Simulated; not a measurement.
**SrSn₂As₂: a line through a two-coordinate scan**

Aim: follow the energy of SrSn2As2 (R-3m, No. 166; 5 atoms in the cell) along one coordinate, shift of As4 along [0 0 1], with the other held at c/a of the conventional cell at fixed volume = 7.53.

Computed with an electronic-structure code (DFT PBEsol, scalar-relativistic, plane waves, PAW, unless a step's input says otherwise).

### Step 1. The starting structure

It takes space group R-3m (No. 166, trigonal). Conventional cell: a = 4.214 Å, b = 4.214 Å, c = 26.445 Å, α = 90.00°, β = 90.00°, γ = 120.00°. Around Sr (site symmetry -3m) lie 6 As at 3.12 Å. Sn (site symmetry 3m) is surrounded by 3 As at 2.78 Å. As (site symmetry 3m) has 3 Sn at 2.78 Å and 3 Sr at 3.12 Å as nearest neighbours.

Coordinates:

```cif
data_structure
_symmetry_space_group_name_H-M 'P 1'
_symmetry_Int_Tables_number 1
_cell_length_a 9.1445
_cell_length_b 9.1445
_cell_length_c 9.1445
_cell_angle_alpha 26.641
_cell_angle_beta 26.641
_cell_angle_gamma 26.641
_cell_volume 135.55
loop_
_atom_site_label
_atom_site_type_symbol
_atom_site_fract_x
_atom_site_fract_y
_atom_site_fract_z
_atom_site_occupancy
Sr1 Sr 0.00000 0.00000 0.00000 1
Sn1 Sn 0.20847 0.20847 0.20847 1
Sn2 Sn 0.79153 0.79153 0.79153 1
As1 As 0.40697 0.40697 0.40697 1
As2 As 0.59303 0.59303 0.59303 1
```

This cell was relaxed beforehand with the same method: volume 27.11 Å³/atom, gap on the mesh 0.06 eV.

### Step 2. The scan

Atoms count from 1 in the order of the input.

The energy is mapped over a free internal coordinate and the cell.

The axes are (1) shift of As4 along [0 0 1], its symmetry partners moved as symmetry demands (measured in the relaxed cell): 5 values from −0.250 Å; (2) c/a of the conventional cell at fixed volume: 5 values from 5.02 to 7.53.

Nothing else is relaxed (all other coordinates fixed). Energies count from the relaxed crystal. Points are written as (first, second).

### Step 3. The run at (−0.250 Å, 7.53)

The input, input.yaml:

```yaml
crystal:
  lattice:
    - [1.982681959, 1.1447019628, 9.9542530436]
    - [-1.982681959, 1.1447019628, 9.9542530436]
    - [0.0, -2.2894039255, 9.9542530436]
  atoms:
    - { symbol: Sr, position: [0.0, 0.0, 0.0] }
    - { symbol: Sn, position: [0.208465384, 0.208465384, 0.208465384] }
    - { symbol: Sn, position: [0.791534616, 0.791534616, 0.791534616] }
    - { symbol: As, position: [0.3975191247, 0.3975191247, 0.3975191247] }
    - { symbol: As, position: [0.6024808753, 0.6024808753, 0.6024808753] }
basis:
  ecutwfc: 420
kpoints:
  mp_grid: { grid: [9, 9, 9] }
hamiltonian:
  xc: pbesol
scf:
  occupations: { method: gaussian, width: 0.03 }
output:
  forces: true
  stress: true
  eigenvalues: true
```

Launch:

```
dft run input.yaml --threads 2 --pin off --max-ram 4096MiB --backend cpu --events-out ev --progress --plain --runs-dir out
```

Log, shortened:

```text
Warning: RAYON_NUM_THREADS=2 ignored (pool sized by the plan → 2); use --threads N
[...]
Pseudopotentials: kind: paw
Pseudopotential: Sr, paw, valence charge 10, recommended cutoff 420 eV (normal), Sr.paw
Pseudopotential: Sn, paw, valence charge 14, recommended cutoff 420 eV (normal), Sn.paw
Pseudopotential: As, paw, valence charge 15, recommended cutoff 420 eV (normal), As.paw
Functional definition: PBEsol
[...]
Crystal: 5 atoms, lattice volume = 135.552 Å³
Basis set: ecut = 420 eV, 2709 PW (Γ), FFT grids on a1−a3, a2−a3, a3, exchange–correlation on 54×54×144 points (8 copies of the dense FFT grid, shifted against one another)
Bands: 41, of which v1, the nominal top of the filled ones, is band 34 counted from 1 (33 counted from 0)
Symmetry: 12 space group operations
Space group: R-3m (ITA 166), of the structure as read, at distance tolerance 5.1e-5 Å
k-points: 85 of 729
[...]
SCF iter   1: F=—  HF=-25019.455852 eV  |F-HF|=—  |Δ(HF+E_count)|=         —  Δρ=2.12e-3  dr2=1.86e-2  ethr=1.77e-3  ⟨swp⟩=9.6  Hψ=16802  notcnv=0  defer=1
[...]
SCF iter   8: F=-25019.451117 eV  HF=-25019.451117 eV  |F-HF|=3.86e-8  |Δ(HF+E_count)|=   2.30e-8  Δρ=5.10e-6  dr2=7.71e-8  ethr=1.47e-10  ⟨swp⟩=7.9  Hψ=16548  notcnv=0
[...]
SCF converged after 8 iterations
Free energy (F): -25019.451117 eV
[...]
E sigma→0 (E₀):  -25019.450824 eV
Entropy (-TS):   -0.000585 eV (-0.117 meV/atom)
Fermi energy:    9.549416 eV
[...]
--- Forces (eV/Å), atoms counted from 1 ---
  atom   1  Sr     0.00000000     0.00000000    -0.00000000
  atom   2  Sn     0.00000000     0.00000000     1.90356783
  atom   3  Sn     0.00000000    -0.00000000    -1.90356783
  atom   4  As     0.00000000     0.00000000     2.18494265
  atom   5  As    -0.00000000    -0.00000000    -2.18494265
[...]
--- Stress (GPa, compression-positive) ---
        3.359686       0.000000       0.000000
        0.000000       3.359686      -0.000000
        0.000000      -0.000000      -7.560087
  P = ⅓ Tr σ = -0.2802 GPa (-2.802 kbar)
--- Band table (eV; the first three rows and the last of 85) ---
[...]
```

It took 46 s on 2 threads of Intel Xeon at 2.50GHz (Skylake/Cascade Lake), shared host; peak memory 0.67 GiB.

On the map this point reads 232 meV/atom.

### Step 4. The run at (−0.125 Å, 7.53)

Edit input.yaml of step 3 so:

```diff
@@ -9,4 +9,4 @@
     - { symbol: Sn, position: [0.791534616, 0.791534616, 0.791534616] }
-    - { symbol: As, position: [0.3975191247, 0.3975191247, 0.3975191247] }
-    - { symbol: As, position: [0.6024808753, 0.6024808753, 0.6024808753] }
+    - { symbol: As, position: [0.402245927, 0.402245927, 0.402245927] }
+    - { symbol: As, position: [0.597754073, 0.597754073, 0.597754073] }
 basis:
```

Launch:

```
dft run input.yaml --threads 2 --pin off --max-ram 4096MiB --backend cpu --events-out ev --progress --plain --runs-dir out
```

Log, shortened:

```text
Warning: RAYON_NUM_THREADS=2 ignored (pool sized by the plan → 2); use --threads N
[...]
[... 5 set-up lines as earlier in the session ...]
[...]
Crystal: 5 atoms, lattice volume = 135.552 Å³
Basis set: ecut = 420 eV, 2709 PW (Γ), FFT grids on a1−a3, a2−a3, a3, exchange–correlation on 54×54×144 points (8 copies of the dense FFT grid, shifted against one another)
Bands: 41, of which v1, the nominal top of the filled ones, is band 34 counted from 1 (33 counted from 0)
[... 2 set-up lines as earlier in the session ...]
k-points: 85 of 729
[...]
SCF iter   1: F=—  HF=-25019.948136 eV  |F-HF|=—  |Δ(HF+E_count)|=         —  Δρ=2.28e-3  dr2=7.93e-3  ethr=1.77e-3  ⟨swp⟩=9.9  Hψ=16869  notcnv=0  defer=1
[...]
SCF iter   9: F=-25019.944860 eV  HF=-25019.944860 eV  |F-HF|=2.33e-8  |Δ(HF+E_count)|=   2.87e-8  Δρ=2.22e-6  dr2=2.98e-8  ethr=1.47e-10  ⟨swp⟩=8.9  Hψ=15618  notcnv=0
[...]
SCF converged after 9 iterations
Free energy (F): -25019.944860 eV
[...]
E sigma→0 (E₀):  -25019.944612 eV
Entropy (-TS):   -0.000495 eV (-0.099 meV/atom)
Fermi energy:    9.802642 eV
[...]
--- Forces (eV/Å), atoms counted from 1 ---
  atom   1  Sr    -0.00000000    -0.00000000     0.00000000
  atom   2  Sn     0.00000000     0.00000000     1.38879184
  atom   3  Sn     0.00000000    -0.00000000    -1.38879184
  atom   4  As     0.00000000     0.00000000     1.24823085
  atom   5  As     0.00000000    -0.00000000    -1.24823085
[...]
--- Stress (GPa, compression-positive) ---
        3.200923       0.000000       0.000000
        0.000000       3.200923      -0.000000
        0.000000      -0.000000      -6.944608
  P = ⅓ Tr σ = -0.1809 GPa (-1.809 kbar)
--- Band table (eV; the first three rows and the last of 85) ---
[...]
```

It took 44 s on 2 threads of Intel Xeon at 2.50GHz (Skylake/Cascade Lake), shared host; peak memory 0.67 GiB.

On the map this point reads 134 meV/atom.

### Step 5. A further run, with the input changed

Edit input.yaml of step 4 so:

```diff
@@ -11,13 +11,13 @@
     - { symbol: As, position: [0.597754073, 0.597754073, 0.597754073] }
-basis:
-  ecutwfc: 420
 kpoints:
-  mp_grid: { grid: [9, 9, 9] }
+  mp_grid: { grid: [9, 9, 9], shift: [0.5, 0.5, 0.5] }
 hamiltonian:
   xc: pbesol
+  pseudopotentials: { kind: paw, source: jth }
 scf:
   occupations: { method: gaussian, width: 0.03 }
+  n_extra_bands: 2
 output:
   forces: true
+  eigenvalues: true
   stress: true
-  eigenvalues: true
```

Launch:

```
dft run input.yaml --threads 2 --pin off --max-ram 4096MiB --backend cpu --events-out ev --progress --plain --runs-dir out
```

Log:

```text
Error: inconsistent input (hamiltonian.pseudopotentials.source, hamiltonian.xc, hamiltonian.pseudopotentials.xc_functional): this build's library has no table of `source: jth` for `kind: paw` and the PBEsol files: it has one for `kind: paw` and the PBE files, or for `kind: paw` and the LDA files. Leave `source` out
```

Run time: 0.16 s. Hardware: 2 threads of Intel Xeon at 2.50GHz (Skylake/Cascade Lake), shared host; peak memory 0.044 GiB.

### Step 6. What went wrong

Nothing was computed: the input was turned down at the start. It says: «inconsistent input (hamiltonian.pseudopotentials.source, hamiltonian.xc ...»

In the input, hamiltonian.pseudopotentials.kind is paw; hamiltonian.pseudopotentials.source is jth. What was asked isn't available in this combination.

What to do: delete hamiltonian.pseudopotentials.kind and hamiltonian.pseudopotentials.source (the default then holds).

### Step 7. Point (0.000 Å, 7.53)

Edit input.yaml of step 4 so:

```diff
@@ -9,4 +9,4 @@
     - { symbol: Sn, position: [0.791534616, 0.791534616, 0.791534616] }
-    - { symbol: As, position: [0.402245927, 0.402245927, 0.402245927] }
-    - { symbol: As, position: [0.597754073, 0.597754073, 0.597754073] }
+    - { symbol: As, position: [0.4069727293, 0.4069727293, 0.4069727293] }
+    - { symbol: As, position: [0.5930272707, 0.5930272707, 0.5930272707] }
 basis:
```

Launch:

```
dft run input.yaml --threads 2 --pin off --max-ram 4096MiB --backend cpu --events-out ev --progress --plain --runs-dir out
```

Log, shortened:

```text
Warning: RAYON_NUM_THREADS=2 ignored (pool sized by the plan → 2); use --threads N
[...]
[... 5 set-up lines as earlier in the session ...]
[...]
Crystal: 5 atoms, lattice volume = 135.552 Å³
Basis set: ecut = 420 eV, 2709 PW (Γ), FFT grids on a1−a3, a2−a3, a3, exchange–correlation on 54×54×144 points (8 copies of the dense FFT grid, shifted against one another)
Bands: 41, of which v1, the nominal top of the filled ones, is band 34 counted from 1 (33 counted from 0)
[... 2 set-up lines as earlier in the session ...]
k-points: 85 of 729
[...]
SCF iter   1: F=—  HF=-25020.149560 eV  |F-HF|=—  |Δ(HF+E_count)|=         —  Δρ=2.61e-3  dr2=1.03e-2  ethr=1.77e-3  ⟨swp⟩=10.1  Hψ=17085  notcnv=0  defer=2
[...]
SCF iter   7: F=-25020.146547 eV  HF=-25020.146547 eV  |F-HF|=5.24e-8  |Δ(HF+E_count)|=   1.65e-8  Δρ=5.93e-6  dr2=8.42e-8  ethr=1.47e-10  ⟨swp⟩=8.0  Hψ=17269  notcnv=0
[...]
SCF converged after 7 iterations
Free energy (F): -25020.146547 eV
[...]
E sigma→0 (E₀):  -25020.146425 eV
Entropy (-TS):   -0.000243 eV (-0.049 meV/atom)
Fermi energy:    10.087818 eV
[...]
--- Forces (eV/Å), atoms counted from 1 ---
  atom   1  Sr     0.00000000     0.00000000     0.00000000
  atom   2  Sn     0.00000000     0.00000000     0.60906200
  atom   3  Sn     0.00000000    -0.00000000    -0.60906200
  atom   4  As     0.00000000     0.00000000     0.17631089
  atom   5  As     0.00000000    -0.00000000    -0.17631089
[...]
--- Stress (GPa, compression-positive) ---
        3.549061       0.000000       0.000000
        0.000000       3.549061      -0.000000
        0.000000      -0.000000      -5.425314
  P = ⅓ Tr σ = 0.5576 GPa (5.576 kbar)
--- Band table (eV; the first three rows and the last of 85) ---
[...]
```

It took 38 s on 2 threads of Intel Xeon at 2.50GHz (Skylake/Cascade Lake), shared host; peak memory 0.67 GiB.

That is 93 meV/atom from the zero.

### Step 8. Point (0.125 Å, 7.53)

Edit input.yaml of step 7 so:

```diff
@@ -9,4 +9,4 @@
     - { symbol: Sn, position: [0.791534616, 0.791534616, 0.791534616] }
-    - { symbol: As, position: [0.4069727293, 0.4069727293, 0.4069727293] }
-    - { symbol: As, position: [0.5930272707, 0.5930272707, 0.5930272707] }
+    - { symbol: As, position: [0.4116995316, 0.4116995316, 0.4116995316] }
+    - { symbol: As, position: [0.5883004684, 0.5883004684, 0.5883004684] }
 basis:
```

Launch:

```
dft run input.yaml --threads 2 --pin off --max-ram 4096MiB --backend cpu --events-out ev --progress --plain --runs-dir out
```

Log, shortened:

```text
Warning: RAYON_NUM_THREADS=2 ignored (pool sized by the plan → 2); use --threads N
[...]
[... 5 set-up lines as earlier in the session ...]
[...]
Crystal: 5 atoms, lattice volume = 135.552 Å³
Basis set: ecut = 420 eV, 2709 PW (Γ), FFT grids on a1−a3, a2−a3, a3, exchange–correlation on 54×54×144 points (8 copies of the dense FFT grid, shifted against one another)
Bands: 41, of which v1, the nominal top of the filled ones, is band 34 counted from 1 (33 counted from 0)
[... 2 set-up lines as earlier in the session ...]
k-points: 85 of 729
[...]
SCF iter   1: F=—  HF=-25020.049749 eV  |F-HF|=—  |Δ(HF+E_count)|=         —  Δρ=2.97e-3  dr2=2.80e-2  ethr=1.77e-3  ⟨swp⟩=9.8  Hψ=17124  notcnv=0  defer=1
[...]
SCF iter   8: F=-25020.044670 eV  HF=-25020.044670 eV  |F-HF|=2.53e-8  |Δ(HF+E_count)|=   9.00e-9  Δρ=2.32e-6  dr2=3.82e-8  ethr=1.47e-10  ⟨swp⟩=10.3  Hψ=13835  notcnv=0
[...]
SCF converged after 8 iterations
Free energy (F): -25020.044670 eV
[...]
E sigma→0 (E₀):  -25020.044490 eV
Entropy (-TS):   -0.000360 eV (-0.072 meV/atom)
Fermi energy:    10.242052 eV
[...]
--- Forces (eV/Å), atoms counted from 1 ---
  atom   1  Sr    -0.00000000     0.00000000    -0.00000000
  atom   2  Sn     0.00000000    -0.00000000    -0.27793939
  atom   3  Sn     0.00000000     0.00000000     0.27793939
  atom   4  As     0.00000000    -0.00000000    -0.89291893
  atom   5  As     0.00000000     0.00000000     0.89291893
[...]
--- Stress (GPa, compression-positive) ---
        4.681437       0.000000       0.000000
        0.000000       4.681437      -0.000000
        0.000000      -0.000000      -3.672178
  P = ⅓ Tr σ = 1.8969 GPa (18.969 kbar)
--- Band table (eV; the first three rows and the last of 85) ---
[...]
```

Run time: 38 s. Hardware: 2 threads of Intel Xeon at 2.50GHz (Skylake/Cascade Lake), shared host; peak memory 0.67 GiB.

That is 114 meV/atom from the zero.

### Step 9. The run at (0.250 Å, 7.53)

Edit input.yaml of step 8 so:

```diff
@@ -9,4 +9,4 @@
     - { symbol: Sn, position: [0.791534616, 0.791534616, 0.791534616] }
-    - { symbol: As, position: [0.4116995316, 0.4116995316, 0.4116995316] }
-    - { symbol: As, position: [0.5883004684, 0.5883004684, 0.5883004684] }
+    - { symbol: As, position: [0.4164263339, 0.4164263339, 0.4164263339] }
+    - { symbol: As, position: [0.5835736661, 0.5835736661, 0.5835736661] }
 basis:
```

Launch:

```
dft run input.yaml --threads 2 --pin off --max-ram 4096MiB --backend cpu --events-out ev --progress --plain --runs-dir out
```

Log, shortened:

```text
Warning: RAYON_NUM_THREADS=2 ignored (pool sized by the plan → 2); use --threads N
[...]
[... 5 set-up lines as earlier in the session ...]
[...]
Crystal: 5 atoms, lattice volume = 135.552 Å³
Basis set: ecut = 420 eV, 2709 PW (Γ), FFT grids on a1−a3, a2−a3, a3, exchange–correlation on 54×54×144 points (8 copies of the dense FFT grid, shifted against one another)
Bands: 41, of which v1, the nominal top of the filled ones, is band 34 counted from 1 (33 counted from 0)
[... 2 set-up lines as earlier in the session ...]
k-points: 85 of 729
[...]
SCF iter   1: F=—  HF=-25019.662676 eV  |F-HF|=—  |Δ(HF+E_count)|=         —  Δρ=3.26e-3  dr2=4.97e-2  ethr=1.77e-3  ⟨swp⟩=9.5  Hψ=16879  notcnv=0  defer=1
[...]
SCF iter   8: F=-25019.654214 eV  HF=-25019.654214 eV  |F-HF|=2.20e-9  |Δ(HF+E_count)|=   4.89e-8  Δρ=2.59e-6  dr2=1.55e-8  ethr=1.47e-10  ⟨swp⟩=10.8  Hψ=15512  notcnv=0
[...]
SCF converged after 8 iterations
Free energy (F): -25019.654214 eV
[...]
E sigma→0 (E₀):  -25019.653944 eV
Entropy (-TS):   -0.000539 eV (-0.108 meV/atom)
Fermi energy:    10.333166 eV
[...]
--- Forces (eV/Å), atoms counted from 1 ---
  atom   1  Sr    -0.00000000     0.00000000     0.00000000
  atom   2  Sn     0.00000000    -0.00000000    -1.18438493
  atom   3  Sn     0.00000000     0.00000000     1.18438493
  atom   4  As     0.00000000    -0.00000000    -1.85894683
  atom   5  As     0.00000000     0.00000000     1.85894683
[...]
--- Stress (GPa, compression-positive) ---
        6.309514       0.000000       0.000000
        0.000000       6.309514      -0.000000
        0.000000      -0.000000      -1.880864
  P = ⅓ Tr σ = 3.5794 GPa (35.794 kbar)
--- Band table (eV; the first three rows and the last of 85) ---
[...]
```

It took 44 s on 2 threads of Intel Xeon at 2.50GHz (Skylake/Cascade Lake), shared host; peak memory 0.67 GiB.

That is 192 meV/atom from the zero.

### Step 10. The line in numbers

| shift of As4 along [0 0 1], its symmetry partners moved as symmetry demands (measured in the relaxed cell) (Å) | step | energy (meV/atom) | slope (meV/atom per Å) | pressure (GPa) | largest force on an atom (eV/Å) |
| --- | --- | --- | --- | --- | --- |
| −0.250 | 3 | 232 | −987 | −0.28 | 2.19 |
| −0.125 | 4 | 134 | −564 | −0.18 | 1.39 |
| 0.000 | 7 | 93 | −80 | 0.56 | 0.61 |
| 0.125 | 8 | 114 | 403 | 1.90 | 0.89 |
| 0.250 | 9 | 192 | 840 | 3.58 | 1.86 |

Energies count from the relaxed crystal. Slopes come from the forces (and the stress, where the cell changes), not from differences of energies.

```tsv
run	outcome
step 5, run with mp_grid.shift [0.5, 0.5, 0.5], pseudopotentials.kind paw, pseudopotentials.source jth, n_extra_bands 2, ecutwfc left out (against step 4)	refused
```

What this shows: Along the line the energy is lowest at 0.000 Å, 93 meV/atom from the zero. Energies and slopes round the minimum, fitted together, put the minimum at 0.0206 Å, with a curvature of about 3900 meV/atom per Å². The highest point computed, at −0.250 Å, lies 139 meV/atom above the lowest. This is one cut through a surface in two coordinates; the map's lowest point lies off it. The gap on the mesh closes on part of the grid.
